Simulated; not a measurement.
# HfMg3: energies, forces and stress near the listed structure

A set of self-consistent runs on HfMg3 under further strains and shifts, distortions that keep the symmetry, other functionals, to map its energy surface near the listed cell.

Method: DFT PBEsol, scalar-relativistic, plane waves, PAW.

## (1) Starting point

It takes space group Pm-3m (No. 221, cubic). Conventional cell: a = 4.433 Å, b = 4.433 Å, c = 4.433 Å, α = 90.00°, β = 90.00°, γ = 90.00°. Mg (site symmetry 4/mmm) has 8 Mg at 3.13 Å and 4 Hf at 3.13 Å as nearest neighbours. Hf (site symmetry m-3m) has 12 Mg at 3.13 Å as nearest neighbours.

Coordinates:

```xyz
4
Lattice="4.4334 0.0000 0.0000 0.0000 4.4334 0.0000 0.0000 0.0000 4.4334" Properties=species:S:1:pos:R:3 pbc="T T T"
Mg    2.2167    2.2167    0.0000
Mg    2.2167    0.0000    2.2167
Mg    0.0000    2.2167    2.2167
Hf    0.0000    0.0000    0.0000
```

The structure comes from the Materials Project (structure only).

## (2) Functional and cell changed: PBE

What differs from the listed cell: strain xx, yy, zz, yz, xz, xy = +4.2, +4.2, +4.2, +0.0, +0.0, +0.0 %.

input.yaml reads:

```yaml
crystal:
  lattice:
    - [4.6190014531, 0.0, 0.0]
    - [0.0, 4.6190014531, 0.0]
    - [0.0, 0.0, 4.6190014531]
  atoms:
    - { symbol: Mg, position: [0.5, 0.5, 0.0] }
    - { symbol: Mg, position: [0.5, 0.0, 0.5] }
    - { symbol: Mg, position: [0.0, 0.5, 0.5] }
    - { symbol: Hf, position: [0.0, 0.0, 0.0] }
basis:
  ecutwfc: 420
kpoints:
  mp_grid: { grid: [10, 10, 10] }
hamiltonian:
  xc: pbe
scf:
  occupations: { method: gaussian, width: 0.1 }
output:
  forces: true
  stress: true
  eigenvalues: true
```

The log of the run, cut to the lines that bear on the results:

```text
Warning: RAYON_NUM_THREADS=1 ignored (pool sized by the plan → 1); use --threads N
[...]
Pseudopotentials: kind: paw
Pseudopotential: Mg, paw, valence charge 10, recommended cutoff 420 eV (normal), Mg.paw
Pseudopotential: Hf, paw, valence charge 26, recommended cutoff 420 eV (normal), Hf.paw
Functional definition: PBE
[...]
Crystal: 4 atoms, lattice volume = 98.547 Å³
Basis set: ecut = 420 eV, 1935 PW (Γ), exchange–correlation on 64×64×64 points (8 copies of the dense FFT grid, shifted against one another)
Bands: 34, of which v1, the nominal top of the filled ones, is band 28 counted from 1 (27 counted from 0)
Symmetry: 48 space group operations
Space group: Pm-3m (ITA 221), of the structure as read, at distance tolerance 4.6e-5 Å
k-points: 56 of 1000
[...]
SCF iter   1: F=—  HF=-21492.012586 eV  |F-HF|=—  |Δ(HF+E_count)|=         —  Δρ=1.49e-3  dr2=4.65e-3  ethr=1.77e-3  ⟨swp⟩=6.0  Hψ=8114  notcnv=0
[...]
SCF iter   8: F=-21492.011938 eV  HF=-21492.011938 eV  |F-HF|=2.26e-9  |Δ(HF+E_count)|=  4.62e-10  Δρ=1.88e-6  dr2=5.15e-9  ethr=4.58e-11  ⟨swp⟩=4.0  Hψ=5703  notcnv=0
[...]
SCF converged after 8 iterations
Free energy (F): -21492.011938 eV
[...]
E sigma→0 (E₀):  -21492.003739 eV
Entropy (-TS):   -0.016399 eV (-4.100 meV/atom)
Fermi energy:    7.940809 eV
[...]
--- Forces (eV/Å), atoms counted from 1 ---
  atom   1  Mg     0.00000000     0.00000000    -0.00000000
  atom   2  Mg    -0.00000000    -0.00000000     0.00000000
  atom   3  Mg     0.00000000     0.00000000     0.00000000
  atom   4  Hf    -0.00000000    -0.00000000    -0.00000000
[...]
--- Stress (GPa, compression-positive) ---
       -5.345447      -0.000000       0.000000
        0.000000      -5.345447       0.000000
        0.000000       0.000000      -5.345447
  P = ⅓ Tr σ = -5.3454 GPa (-53.454 kbar)
--- Band table (eV; the first three rows and the last of 56) ---
[...]
```

Run time: 17 s. Hardware: 1 thread of an Arm CPU, shared host; peak memory 0.48 GiB.

## (3) A distortion of lower symmetry

Against the listed cell: strain xx, yy, zz, yz, xz, xy = +0.0, +3.0, +0.0, +0.0, +0.0, +0.0 %; atoms moved by 0.25 Å root mean square, at most 0.41 Å.

input.yaml reads:

```yaml
crystal:
  lattice:
    - [4.4319573197, 0.0, 0.0]
    - [0.0, 4.5649585997, 0.0]
    - [0.0, 0.0, 4.4319573197]
  atoms:
    - { symbol: Mg, position: [0.5, 0.4857384231, 0.0] }
    - { symbol: Mg, position: [0.5, -0.0628939615, 0.5] }
    - { symbol: Mg, position: [0.0, 0.4857384231, 0.5] }
    - { symbol: Hf, position: [0.0, 0.0914171153, 0.0] }
basis:
  ecutwfc: 420
kpoints:
  mp_grid: { grid: [8, 8, 8] }
hamiltonian:
  xc: pbesol
scf:
  occupations: { method: gaussian, width: 0.1 }
output:
  forces: true
  stress: true
  eigenvalues: true
```

The log of the run, cut to the lines that bear on the results:

```text
Warning: RAYON_NUM_THREADS=1 ignored (pool sized by the plan → 1); use --threads N
[...]
[... 3 set-up lines as earlier in the session ...]
Functional definition: PBEsol
[...]
Crystal: 4 atoms, lattice volume = 89.666 Å³
Basis set: ecut = 420 eV, 1767 PW (Γ), exchange–correlation on 60×64×60 points (8 copies of the dense FFT grid, shifted against one another)
Bands: 34, of which v1, the nominal top of the filled ones, is band 28 counted from 1 (27 counted from 0)
Symmetry: 8 space group operations
Space group: P4mm (ITA 99), of the structure as read, at distance tolerance 4.5e-5 Å
k-points: 75 of 512 (time reversal used)
[...]
SCF iter   1: F=—  HF=-21332.678665 eV  |F-HF|=—  |Δ(HF+E_count)|=         —  Δρ=2.89e-3  dr2=9.77e-3  ethr=1.77e-3  ⟨swp⟩=5.9  Hψ=10868  notcnv=0
[...]
SCF iter   7: F=-21332.674764 eV  HF=-21332.674764 eV  |F-HF|=6.44e-8  |Δ(HF+E_count)|=   1.10e-7  Δρ=8.74e-6  dr2=8.72e-8  ethr=1.79e-10  ⟨swp⟩=7.6  Hψ=10720  notcnv=0
[...]
SCF converged after 7 iterations
Free energy (F): -21332.674764 eV
[...]
E sigma→0 (E₀):  -21332.666271 eV
Entropy (-TS):   -0.016985 eV (-4.246 meV/atom)
Fermi energy:    8.866688 eV
[...]
--- Forces (eV/Å), atoms counted from 1 ---
  atom   1  Mg     0.00000000     0.93651168     0.00000000
  atom   2  Mg    -0.00000000     1.12063768     0.00000000
  atom   3  Mg     0.00000000     0.93651168     0.00000000
  atom   4  Hf    -0.00000000    -2.99364293     0.00000000
[...]
--- Stress (GPa, compression-positive) ---
        0.379842      -0.000000       0.000000
       -0.000000      -0.529518       0.000000
        0.000000       0.000000       0.379842
  P = ⅓ Tr σ = 0.0767 GPa (0.767 kbar)
--- Band table (eV; the first three rows and the last of 75) ---
[...]
```

Wall time 32 s (1 thread of an Arm CPU, shared host); peak memory 0.48 GiB.

Sizes of the forces (eV/Å): Mg1 0.94, Mg2 1.12, Mg3 0.94, Hf4 2.99.

## (4) A distortion of lower symmetry

The change: strain xx, yy, zz, yz, xz, xy = -3.9, -3.9, -3.9, +6.0, -6.0, +6.0 %.

input.yaml reads:

```yaml
crystal:
  lattice:
    - [4.2606073373, 0.26600256, -0.26600256]
    - [0.26600256, 4.2606073373, 0.26600256]
    - [-0.26600256, 0.26600256, 4.2606073373]
  atoms:
    - { symbol: Mg, position: [0.5, 0.5, 0.0] }
    - { symbol: Mg, position: [0.5, 0.0, 0.5] }
    - { symbol: Mg, position: [0.0, 0.5, 0.5] }
    - { symbol: Hf, position: [0.0, 0.0, 0.0] }
basis:
  ecutwfc: 420
kpoints:
  mp_grid: { grid: [9, 9, 9] }
hamiltonian:
  xc: pbesol
scf:
  occupations: { method: gaussian, width: 0.1 }
output:
  forces: true
  stress: true
  eigenvalues: true
  populations: true
```

The log of the run, cut to the lines that bear on the results:

```text
Warning: RAYON_NUM_THREADS=1 ignored (pool sized by the plan → 1); use --threads N
[...]
[... 4 set-up lines as earlier in the session ...]
[...]
Crystal: 4 atoms, lattice volume = 76.400 Å³
Basis set: ecut = 420 eV, 1501 PW (Γ), exchange–correlation on 60×60×60 points (8 copies of the dense FFT grid, shifted against one another)
Bands: 34, of which v1, the nominal top of the filled ones, is band 28 counted from 1 (27 counted from 0)
Symmetry: 12 space group operations
Space group: R-3m (ITA 166), of the structure as read, at distance tolerance 4.2e-5 Å
k-points: 85 of 729
[...]
SCF iter   1: F=—  HF=-21332.658174 eV  |F-HF|=—  |Δ(HF+E_count)|=         —  Δρ=3.29e-3  dr2=5.56e-3  ethr=1.77e-3  ⟨swp⟩=5.7  Hψ=12381  notcnv=0
[...]
SCF converged after 7 iterations
Free energy (F): -21332.654804 eV
[...]
E sigma→0 (E₀):  -21332.645347 eV
Entropy (-TS):   -0.018914 eV (-4.729 meV/atom)
Fermi energy:    10.825290 eV
[...]
--- Forces (eV/Å), atoms counted from 1 ---
  atom   1  Mg     0.00000000    -0.00000000     0.00000000
  atom   2  Mg    -0.00000000     0.00000000     0.00000000
  atom   3  Mg     0.00000000     0.00000000     0.00000000
  atom   4  Hf    -0.00000000     0.00000000     0.00000000
[...]
--- Stress (GPa, compression-positive) ---
        9.365835      -6.725908       6.725908
       -6.725908       9.365835      -6.725908
        6.725908      -6.725908       9.365835
  P = ⅓ Tr σ = 9.3658 GPa (93.658 kbar)
--- Band table (eV; the first three rows and the last of 85) ---
[...]
--- Löwdin populations: 4 sites ---
  site symbol       q [e]
     0     Mg      9.1341
     1     Mg      9.1341
     2     Mg      9.1341
     3     Hf     27.4172
  spilling = 0.021080 (of n_electrons = 56.000000)
```

It took 23 s on 1 thread of an Arm CPU, shared host; peak memory 0.49 GiB.

By site:

```
atom  Löwdin electrons
 Mg1              9.13
 Mg2              9.13
 Mg3              9.13
 Hf4             27.42
```

The Löwdin counts miss 1.18 of the 56 electrons, which the atomic orbitals do not span, so they are no charges.

## (5) A distortion that keeps the symmetry

The change: strain xx, yy, zz, yz, xz, xy = -0.3, -0.3, -0.3, +0.0, +0.0, +0.0 %.

input.yaml reads:

```yaml
crystal:
  lattice:
    - [4.4199872045, 0.0, 0.0]
    - [0.0, 4.4199872045, 0.0]
    - [0.0, 0.0, 4.4199872045]
  atoms:
    - { symbol: Mg, position: [0.5, 0.5, 0.0] }
    - { symbol: Mg, position: [0.5, 0.0, 0.5] }
    - { symbol: Mg, position: [0.0, 0.5, 0.5] }
    - { symbol: Hf, position: [0.0, 0.0, 0.0] }
basis:
  ecutwfc: 420
kpoints:
  mp_grid: { grid: [10, 10, 10] }
hamiltonian:
  xc: pbesol
scf:
  occupations: { method: gaussian, width: 0.1 }
output:
  forces: true
  stress: true
  eigenvalues: true
```

The log of the run, cut to the lines that bear on the results:

```text
Warning: RAYON_NUM_THREADS=1 ignored (pool sized by the plan → 1); use --threads N
[...]
[... 4 set-up lines as earlier in the session ...]
[...]
Crystal: 4 atoms, lattice volume = 86.350 Å³
Basis set: ecut = 420 eV, 1743 PW (Γ), exchange–correlation on 60×60×60 points (8 copies of the dense FFT grid, shifted against one another)
Bands: 34, of which v1, the nominal top of the filled ones, is band 28 counted from 1 (27 counted from 0)
[... 1 set-up line as earlier in the session ...]
Space group: Pm-3m (ITA 221), of the structure as read, at distance tolerance 4.4e-5 Å
k-points: 56 of 1000
[...]
SCF iter   1: F=—  HF=-21333.558241 eV  |F-HF|=—  |Δ(HF+E_count)|=         —  Δρ=2.56e-3  dr2=3.10e-3  ethr=1.77e-3  ⟨swp⟩=5.9  Hψ=8203  notcnv=0
[...]
SCF iter   7: F=-21333.556168 eV  HF=-21333.556168 eV  |F-HF|=1.79e-8  |Δ(HF+E_count)|=   1.72e-8  Δρ=3.31e-6  dr2=4.61e-9  ethr=1.79e-10  ⟨swp⟩=7.9  Hψ=7501  notcnv=0
[...]
SCF converged after 7 iterations
Free energy (F): -21333.556168 eV
[...]
E sigma→0 (E₀):  -21333.548780 eV
Entropy (-TS):   -0.014775 eV (-3.694 meV/atom)
Fermi energy:    9.279757 eV
[...]
--- Forces (eV/Å), atoms counted from 1 ---
  atom   1  Mg     0.00000000    -0.00000000     0.00000000
  atom   2  Mg     0.00000000    -0.00000000    -0.00000000
  atom   3  Mg     0.00000000    -0.00000000     0.00000000
  atom   4  Hf    -0.00000000     0.00000000     0.00000000
[...]
--- Stress (GPa, compression-positive) ---
       -0.915888       0.000000       0.000000
        0.000000      -0.915888      -0.000000
        0.000000       0.000000      -0.915888
  P = ⅓ Tr σ = -0.9159 GPa (-9.159 kbar)
--- Band table (eV; the first three rows and the last of 56) ---
[...]
```

Run time: 13 s. Hardware: 1 thread of an Arm CPU, shared host; peak memory 0.47 GiB.

## (6) Summary of results

| step | case | energy (meV/atom) | pressure (GPa) | largest force (eV/Å) | gap on the mesh (eV) |
| --- | --- | --- | --- | --- | --- |
| 2 | functional and cell changed: PBE | n/a | -5.3 | 0.00 | 0.00 |
| 3 | a distortion of lower symmetry | +0.0 | 0.1 | 2.99 | 0.00 |
| 4 | a distortion of lower symmetry | +5.2* | 9.4 | 0.00 | 0.00 |
| 5 | a distortion that keeps the symmetry | -220.6* | -0.9 | 0.00 | 0.00 |

Energies are counted from step 3, with the smearing taken to zero; a star marks another k mesh, which can shift energies by itself, so starred rows don't rank against the others. Other atoms or functionals have another zero of energy (n/a). A gap of 0.00 means none on the mesh at this level.

Among the distorted cells of the listed formula and level the largest force, 2.99 eV/Å, acts on Hf4 in step 3. The distorted cells of the listed formula and level show no gap on the mesh. The runs treat Hf without spin-orbit coupling.
